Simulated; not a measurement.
# CH₄ClF₂NOW: Born-Oppenheimer dynamics

What does CH₄ClF₂NOW do in its first 25 fs with a Nosé-Hoover thermostat, with the temperature set to 500 K?

Method: r2SCAN/def2-SVP with D3(BJ) with three-body dispersion; program: unnamed code, Gaussian basis.

### 1 Structure used throughout

An earlier PBE0-D4 in a triple-zeta def2 set relaxation fixed the geometry. W takes the def2 core potential; no spin-orbit term is included.

SMILES `C[N]=[W]([OH])([F])([F])[Cl]`, 11 atoms, charge 0, spin multiplicity 1.

Atoms are counted from 1 here; the program's logs count them from 0.

Bond lengths: C1–N2 1.407 Å, C1–H8 1.095 Å, C1–H9 1.096 Å, C1–H10 1.095 Å, N2–W3 1.744 Å, W3–O4 1.863 Å, W3–F5 1.855 Å, W3–F6 1.919 Å, W3–Cl7 2.285 Å, O4–H11 0.962 Å. Angles: N2–C1–H8 110.8°, N2–C1–H9 109.7°, N2–C1–H10 111.0°, H8–C1–H9 108.6°, H8–C1–H10 108.5°, H9–C1–H10 108.3°, C1–N2–W3 172.0°, N2–W3–O4 98.4°, N2–W3–F5 94.8°, N2–W3–F6 174.5°, N2–W3–Cl7 91.8°, O4–W3–F5 117.9°, O4–W3–F6 86.9°, O4–W3–Cl7 115.5°, F5–W3–F6 83.8°, F5–W3–Cl7 124.4°, F6–W3–Cl7 84.6°, W3–O4–H11 117.9°.

Coordinates:

```
C     0.96226   -1.56672   -0.60714
N     0.23717   -0.41067   -0.26420
W    -0.44912    1.13761    0.15189
O    -1.80878    0.53931    1.27675
F    -0.89762    1.58349   -1.59206
F    -1.05065    2.91745    0.54235
Cl    1.47673    1.78981    1.19501
H     0.99892   -1.69353   -1.69406
H     1.98870   -1.48460   -0.23068
H     0.50602   -2.46040   -0.16796
H    -1.89804   -0.40864    1.41060
```

### 2 Dynamics

Input file in.yaml:

```yaml
crystal:
  periodic: [false, false, false]
  atoms:
    - {symbol: C, position_ang: [0.962256, -1.566725, -0.607140]}
    - {symbol: N, position_ang: [0.237172, -0.410672, -0.264202]}
    - {symbol: W, position_ang: [-0.449121, 1.137613, 0.151892]}
    - {symbol: O, position_ang: [-1.808775, 0.539307, 1.276754]}
    - {symbol: F, position_ang: [-0.897618, 1.583487, -1.592056]}
    - {symbol: F, position_ang: [-1.050646, 2.917454, 0.542350]}
    - {symbol: Cl, position_ang: [1.476732, 1.789813, 1.195006]}
    - {symbol: H, position_ang: [0.998924, -1.693531, -1.694062]}
    - {symbol: H, position_ang: [1.988704, -1.484604, -0.230676]}
    - {symbol: H, position_ang: [0.506016, -2.460399, -0.167963]}
    - {symbol: H, position_ang: [-1.898045, -0.408642, 1.410598]}
basis:
  gaussian: {orbitals: def2-SVP}
hamiltonian: {xc: {name: r2SCAN}, dispersion: d3bjatm}
md: {timestep: 0.5 fs, n_steps: 50, ensemble: nvt_nose_hoover, temperature: 500, initial_velocities: maxwell_boltzmann, seed: 748}
```

Launch:

```console
$ dft run in.yaml --threads 4 --pin off --events-out ev --progress --plain --max-ram 11315MiB
```

Standard output:

```text
Functional definition: r2SCAN
  name "r2SCAN"
  cite "Furness, Kaplan, Ning, Perdew & Sun, J. Phys. Chem. Lett. 11, 8208 (2020) doi:10.1021/acs.jpclett.0c02405"
  cite "Furness, Kaplan, Ning, Perdew & Sun, J. Phys. Chem. Lett. 11, 9248 (2020) doi:10.1021/acs.jpclett.0c03077"
  parent r2scan
  parameter k0 = 0.174
  parameter k1 = 0.065
  parameter a1 = 4.9479
  exchange = r2scan_x(k0 = k0, k1 = k1, a1 = a1)
  correlation = r2scan_c
1503 factors; their error is unknown
mean field evaluation 1: about -24392.1995 eV, gradient 9.8e1 eV
mean field evaluation 2: about -24167.4018 eV, gradient 3.1e2 eV
mean field evaluation 4: about -24408.2322 eV, gradient 4.0e1 eV
mean field evaluation 8: about -24411.2313 eV, gradient 1.4e0 eV
mean field evaluation 16: about -24411.1603 eV, gradient 2.4e-3 eV
mean field -24411.16030238 eV, -897.0935946339 hartree, gradient 2.9e-5 eV, S^2 0.000000; 0 other end points of the search recorded, 0 dependent functions left out
the calculation of the forces begins
reference -24411.16032624 eV, -897.0935955104 hartree; 37, 37 occupied and 103, 103 virtual orbitals, 1503 factors
md step     0: t =     0.00 fs  T =   500.0 K  F+E_penalty+E_count = -24411.24307726 eV  E_kin = 0.581670 eV  conserved = -24410.66140726 eV  (35 SCF iters)
these checks for a lower state are left out or cut short: starts, cluster_reference, orbital_swaps, neighbouring_geometries, increment
1503 factors; their error is unknown
mean field -24411.13196439 eV, -897.0925532319 hartree, gradient 1.9e-5 eV, S^2 0.000000; 0 other end points of the search recorded, 0 dependent functions left out
the calculation of the forces begins
reference -24411.13198825 eV, -897.0925541088 hartree; 37, 37 occupied and 103, 103 virtual orbitals, 1503 factors
md step     1: t =     0.50 fs  T =   476.2 K  F+E_penalty+E_count = -24411.21485298 eV  E_kin = 0.553972 eV  conserved = -24410.66088106 eV  (36 SCF iters, 5 dispersion substeps)
these checks for a lower state are left out or cut short: starts, cluster_reference, orbital_swaps, neighbouring_geometries, increment
1503 factors; their error is unknown
mean field evaluation 32: about -24411.0893 eV, gradient 2.1e-1 eV
mean field -24411.08938018 eV, -897.0909882908 hartree, gradient 1.9e-5 eV, S^2 0.000000; 0 other end points of the search recorded, 0 dependent functions left out
the calculation of the forces begins
reference -24411.08940404 eV, -897.0909891679 hartree; 37, 37 occupied and 103, 103 virtual orbitals, 1503 factors
md step     2: t =     1.00 fs  T =   440.5 K  F+E_penalty+E_count = -24411.17237468 eV  E_kin = 0.512395 eV  conserved = -24410.65998151 eV  (37 SCF iters, 5 dispersion substeps)
[... from here on, the SCF cycles and remarks between the steps are left out ...]
md step     3: t =     1.50 fs  T =   404.6 K  F+E_penalty+E_count = -24411.12973070 eV  E_kin = 0.470644 eV  conserved = -24410.65909277 eV  (35 SCF iters, 5 dispersion substeps)
md step     4: t =     2.00 fs  T =   379.9 K  F+E_penalty+E_count = -24411.10062765 eV  E_kin = 0.441987 eV  conserved = -24410.65865533 eV  (36 SCF iters, 5 dispersion substeps)
md step     5: t =     2.50 fs  T =   372.2 K  F+E_penalty+E_count = -24411.09179267 eV  E_kin = 0.432941 eV  conserved = -24410.65887911 eV  (36 SCF iters, 5 dispersion substeps)
md step     6: t =     3.00 fs  T =   378.5 K  F+E_penalty+E_count = -24411.09986926 eV  E_kin = 0.440320 eV  conserved = -24410.65959521 eV  (36 SCF iters, 5 dispersion substeps)
md step     7: t =     3.50 fs  T =   389.9 K  F+E_penalty+E_count = -24411.11390584 eV  E_kin = 0.453586 eV  conserved = -24410.66039045 eV  (36 SCF iters, 5 dispersion substeps)
md step     8: t =     4.00 fs  T =   396.0 K  F+E_penalty+E_count = -24411.12152418 eV  E_kin = 0.460738 eV  conserved = -24410.66088705 eV  (36 SCF iters, 5 dispersion substeps)
md step     9: t =     4.50 fs  T =   390.2 K  F+E_penalty+E_count = -24411.11469189 eV  E_kin = 0.453895 eV  conserved = -24410.66093232 eV  (36 SCF iters, 5 dispersion substeps)
md step    10: t =     5.00 fs  T =   371.2 K  F+E_penalty+E_count = -24411.09222902 eV  E_kin = 0.431804 eV  conserved = -24410.66059948 eV  (37 SCF iters, 5 dispersion substeps)
md step    11: t =     5.50 fs  T =   343.0 K  F+E_penalty+E_count = -24411.05887837 eV  E_kin = 0.399016 eV  conserved = -24410.66007844 eV  (36 SCF iters, 5 dispersion substeps)
md step    12: t =     6.00 fs  T =   312.2 K  F+E_penalty+E_count = -24411.02247839 eV  E_kin = 0.363173 eV  conserved = -24410.65956582 eV  (36 SCF iters, 5 dispersion substeps)
md step    13: t =     6.50 fs  T =   285.4 K  F+E_penalty+E_count = -24410.99091069 eV  E_kin = 0.332015 eV  conserved = -24410.65920257 eV  (36 SCF iters, 5 dispersion substeps)
md step    14: t =     7.00 fs  T =   267.5 K  F+E_penalty+E_count = -24410.96984615 eV  E_kin = 0.311149 eV  conserved = -24410.65905395 eV  (36 SCF iters, 5 dispersion substeps)
md step    15: t =     7.50 fs  T =   260.4 K  F+E_penalty+E_count = -24410.96166276 eV  E_kin = 0.302962 eV  conserved = -24410.65911279 eV  (36 SCF iters, 5 dispersion substeps)
md step    16: t =     8.00 fs  T =   263.6 K  F+E_penalty+E_count = -24410.96552119 eV  E_kin = 0.306681 eV  conserved = -24410.65931421 eV  (37 SCF iters, 5 dispersion substeps)
md step    17: t =     8.50 fs  T =   274.5 K  F+E_penalty+E_count = -24410.97835877 eV  E_kin = 0.319339 eV  conserved = -24410.65956571 eV  (36 SCF iters, 5 dispersion substeps)
md step    18: t =     9.00 fs  T =   289.8 K  F+E_penalty+E_count = -24410.99630562 eV  E_kin = 0.337138 eV  conserved = -24410.65979547 eV  (36 SCF iters, 5 dispersion substeps)
md step    19: t =     9.50 fs  T =   306.4 K  F+E_penalty+E_count = -24411.01576979 eV  E_kin = 0.356492 eV  conserved = -24410.65999928 eV  (35 SCF iters, 5 dispersion substeps)
md step    20: t =    10.00 fs  T =   321.6 K  F+E_penalty+E_count = -24411.03352421 eV  E_kin = 0.374118 eV  conserved = -24410.66023386 eV  (37 SCF iters, 5 dispersion substeps)
md step    21: t =    10.50 fs  T =   332.1 K  F+E_penalty+E_count = -24411.04594237 eV  E_kin = 0.386358 eV  conserved = -24410.66052904 eV  (36 SCF iters, 5 dispersion substeps)
md step    22: t =    11.00 fs  T =   334.3 K  F+E_penalty+E_count = -24411.04866428 eV  E_kin = 0.388945 eV  conserved = -24410.66079067 eV  (36 SCF iters, 5 dispersion substeps)
md step    23: t =    11.50 fs  T =   325.3 K  F+E_penalty+E_count = -24411.03805506 eV  E_kin = 0.378440 eV  conserved = -24410.66081737 eV  (37 SCF iters, 5 dispersion substeps)
md step    24: t =    12.00 fs  T =   305.2 K  F+E_penalty+E_count = -24411.01412614 eV  E_kin = 0.354996 eV  conserved = -24410.66046486 eV  (37 SCF iters, 5 dispersion substeps)
md step    25: t =    12.50 fs  T =   278.7 K  F+E_penalty+E_count = -24410.98253635 eV  E_kin = 0.324184 eV  conserved = -24410.65981557 eV  (37 SCF iters, 5 dispersion substeps)
md step    26: t =    13.00 fs  T =   254.2 K  F+E_penalty+E_count = -24410.95326193 eV  E_kin = 0.295672 eV  conserved = -24410.65917831 eV  (37 SCF iters, 5 dispersion substeps)
md step    27: t =    13.50 fs  T =   239.7 K  F+E_penalty+E_count = -24410.93599648 eV  E_kin = 0.278820 eV  conserved = -24410.65888706 eV  (38 SCF iters, 5 dispersion substeps)
md step    28: t =    14.00 fs  T =   238.9 K  F+E_penalty+E_count = -24410.93519282 eV  E_kin = 0.277962 eV  conserved = -24410.65906810 eV  (38 SCF iters, 5 dispersion substeps)
md step    29: t =    14.50 fs  T =   249.7 K  F+E_penalty+E_count = -24410.94811824 eV  E_kin = 0.290513 eV  conserved = -24410.65957798 eV  (37 SCF iters, 5 dispersion substeps)
md step    30: t =    15.00 fs  T =   265.5 K  F+E_penalty+E_count = -24410.96687868 eV  E_kin = 0.308860 eV  conserved = -24410.66014284 eV  (37 SCF iters, 5 dispersion substeps)
md step    31: t =    15.50 fs  T =   278.7 K  F+E_penalty+E_count = -24410.98248492 eV  E_kin = 0.324234 eV  conserved = -24410.66054272 eV  (37 SCF iters, 5 dispersion substeps)
md step    32: t =    16.00 fs  T =   283.7 K  F+E_penalty+E_count = -24410.98830090 eV  E_kin = 0.330086 eV  conserved = -24410.66068728 eV  (37 SCF iters, 5 dispersion substeps)
md step    33: t =    16.50 fs  T =   278.3 K  F+E_penalty+E_count = -24410.98164095 eV  E_kin = 0.323719 eV  conserved = -24410.66058140 eV  (37 SCF iters, 5 dispersion substeps)
md step    34: t =    17.00 fs  T =   263.4 K  F+E_penalty+E_count = -24410.96388998 eV  E_kin = 0.306474 eV  conserved = -24410.66026339 eV  (37 SCF iters, 5 dispersion substeps)
md step    35: t =    17.50 fs  T =   243.4 K  F+E_penalty+E_count = -24410.93997030 eV  E_kin = 0.283214 eV  conserved = -24410.65978665 eV  (38 SCF iters, 5 dispersion substeps)
md step    36: t =    18.00 fs  T =   224.7 K  F+E_penalty+E_count = -24410.91741929 eV  E_kin = 0.261376 eV  conserved = -24410.65924995 eV  (38 SCF iters, 5 dispersion substeps)
md step    37: t =    18.50 fs  T =   214.3 K  F+E_penalty+E_count = -24410.90470269 eV  E_kin = 0.249262 eV  conserved = -24410.65881978 eV  (37 SCF iters, 5 dispersion substeps)
md step    38: t =    19.00 fs  T =   217.8 K  F+E_penalty+E_count = -24410.90853929 eV  E_kin = 0.253414 eV  conserved = -24410.65868120 eV  (37 SCF iters, 5 dispersion substeps)
md step    39: t =    19.50 fs  T =   237.1 K  F+E_penalty+E_count = -24410.93105094 eV  E_kin = 0.275875 eV  conserved = -24410.65892518 eV  (37 SCF iters, 5 dispersion substeps)
md step    40: t =    20.00 fs  T =   269.0 K  F+E_penalty+E_count = -24410.96840127 eV  E_kin = 0.312898 eV  conserved = -24410.65947618 eV  (38 SCF iters, 5 dispersion substeps)
md step    41: t =    20.50 fs  T =   306.1 K  F+E_penalty+E_count = -24411.01196092 eV  E_kin = 0.356058 eV  conserved = -24410.66013772 eV  (37 SCF iters, 5 dispersion substeps)
md step    42: t =    21.00 fs  T =   339.7 K  F+E_penalty+E_count = -24411.05133481 eV  E_kin = 0.395166 eV  conserved = -24410.66070571 eV  (37 SCF iters, 5 dispersion substeps)
md step    43: t =    21.50 fs  T =   362.3 K  F+E_penalty+E_count = -24411.07760303 eV  E_kin = 0.421438 eV  conserved = -24410.66103733 eV  (37 SCF iters, 5 dispersion substeps)
md step    44: t =    22.00 fs  T =   369.5 K  F+E_penalty+E_count = -24411.08566843 eV  E_kin = 0.429844 eV  conserved = -24410.66105149 eV  (38 SCF iters, 5 dispersion substeps)
md step    45: t =    22.50 fs  T =   361.4 K  F+E_penalty+E_count = -24411.07556384 eV  E_kin = 0.420429 eV  conserved = -24410.66072315 eV  (37 SCF iters, 5 dispersion substeps)
md step    46: t =    23.00 fs  T =   342.6 K  F+E_penalty+E_count = -24411.05274017 eV  E_kin = 0.398567 eV  conserved = -24410.66011556 eV  (37 SCF iters, 5 dispersion substeps)
md step    47: t =    23.50 fs  T =   321.3 K  F+E_penalty+E_count = -24411.02688390 eV  E_kin = 0.373741 eV  conserved = -24410.65942563 eV  (36 SCF iters, 5 dispersion substeps)
md step    48: t =    24.00 fs  T =   306.3 K  F+E_penalty+E_count = -24411.00872847 eV  E_kin = 0.356383 eV  conserved = -24410.65895632 eV  (37 SCF iters, 5 dispersion substeps)
md step    49: t =    24.50 fs  T =   303.8 K  F+E_penalty+E_count = -24411.00544325 eV  E_kin = 0.353421 eV  conserved = -24410.65895926 eV  (36 SCF iters, 5 dispersion substeps)
these checks for a lower state are left out or cut short: starts, cluster_reference, orbital_swaps, neighbouring_geometries, increment
1503 factors; their error is unknown
mean field evaluation 416: about -24411.0031 eV, gradient 8.8e-3 eV
mean field -24410.93395583 eV, -897.0852765515 hartree, gradient 2.0e-5 eV, S^2 0.000000; 0 other end points of the search recorded, 0 dependent functions left out
the calculation of the forces begins
reference -24410.93397970 eV, -897.0852774287 hartree; 37, 37 occupied and 103, 103 virtual orbitals, 1503 factors
1503 factors; their error is unknown
mean field -24410.93395583 eV, -897.0852765515 hartree, gradient 2.2e-5 eV, S^2 0.000000; 1 other end points of the search recorded, 0 dependent functions left out
the calculation of the forces begins
reference -24410.93397970 eV, -897.0852774287 hartree; 37, 37 occupied and 103, 103 virtual orbitals, 1503 factors
md step    50: t =    25.00 fs  T =   313.5 K  F+E_penalty+E_count = -24411.01693732 eV  E_kin = 0.364765 eV  conserved = -24410.65944712 eV  (38 SCF iters, 5 dispersion substeps)
Total energy: -24411.01696119 eV, -897.0883269421 hartree
Atom 0 at     0.870094    -1.660310    -0.570727 Å, force    -0.528749     1.935224     1.632319 eV/Å
Atom 1 at     0.225789    -0.419786    -0.210261 Å, force     0.374338    -0.523574    -0.893027 eV/Å
Atom 2 at    -0.433772     1.171292     0.146622 Å, force    -1.141193    -1.316670    -0.081974 eV/Å
Atom 3 at    -1.776420     0.400910     1.249257 Å, force     0.178870     0.216936     0.106617 eV/Å
Atom 4 at    -0.897443     1.548766    -1.646915 Å, force     0.227608     0.097796     0.634066 eV/Å
Atom 5 at    -1.188337     2.905478     0.578048 Å, force     0.225424    -0.357178    -0.123833 eV/Å
Atom 6 at     1.496820     1.748273     1.209236 Å, force     0.285487     0.508387     0.231533 eV/Å
Atom 7 at     0.526157    -1.999479    -1.503284 Å, force    -0.751342    -0.647581    -1.767102 eV/Å
Atom 8 at     1.912861    -1.417511    -0.666653 Å, force     1.117759    -0.146758     0.033652 eV/Å
Atom 9 at     0.706138    -2.423965     0.183501 Å, force     0.037181    -0.420846     0.413628 eV/Å
Atom 10 at    -1.720767    -0.569199     1.379148 Å, force    -0.025384     0.654264    -0.185879 eV/Å
Dipole moment:     0.299283    -1.218983    -0.059076 e Å
```

Run time: 3 min. Hardware: 4 threads of Arm Neoverse V2, shared host.

### 3 The trajectory

One row in 4; energies are counted from the first frame:

```tsv
time (fs)	T (K)	potential (meV)	conserved (meV)	C1–H8 (Å)
0.0	500	0.0	0.00	1.095
2.0	380	142.4	2.75	1.045
4.0	396	121.6	0.52	1.078
6.0	312	220.6	1.84	1.148
8.0	264	277.6	2.09	1.175
10.0	322	209.6	1.17	1.134
12.0	305	229.0	0.94	1.065
14.0	239	307.9	2.34	1.051
16.0	284	254.8	0.72	1.111
18.0	225	325.7	2.16	1.168
20.0	269	274.7	1.93	1.162
22.0	369	157.4	0.36	1.099
24.0	306	234.3	2.45	1.047
```

Positions (Å) and forces (eV/Å) at 25.0 fs:

```xyz
11

C     0.870   -1.660   -0.571   -0.529    1.935    1.632
N     0.226   -0.420   -0.210    0.374   -0.524   -0.893
W    -0.434    1.171    0.147   -1.141   -1.317   -0.082
O    -1.776    0.401    1.249    0.179    0.217    0.107
F    -0.897    1.549   -1.647    0.228    0.098    0.634
F    -1.188    2.905    0.578    0.225   -0.357   -0.124
Cl    1.497    1.748    1.209    0.285    0.508    0.232
H     0.526   -1.999   -1.503   -0.751   -0.648   -1.767
H     1.913   -1.418   -0.667    1.118   -0.147    0.034
H     0.706   -2.424    0.184    0.037   -0.421    0.414
H    -1.721   -0.569    1.379   -0.025    0.654   -0.186
```

### 4 What came out

| quantity | value |
| --- | --- |
| length | 50 steps of 0.5 fs |
| temperature, first and last frame | 500, 314 K |
| temperature, second half | mean 283 K, from 214 to 369 K |
| swing of the potential | 338 meV |
| largest change of the conserved energy | 2.75 meV |
| range of C1–H8 | 1.045 to 1.175 Å |

In words: The temperature starts at 500 K and ranges from 214 to 500 K; in so small a system it swings widely. The conserved energy moves by 2.75 meV, 0.8 % of the potential's swing, so the step is short enough for this stretch. C1–H8 swings most, by 0.13 Å; no bond breaks. A run of 25 fs gives no averages.
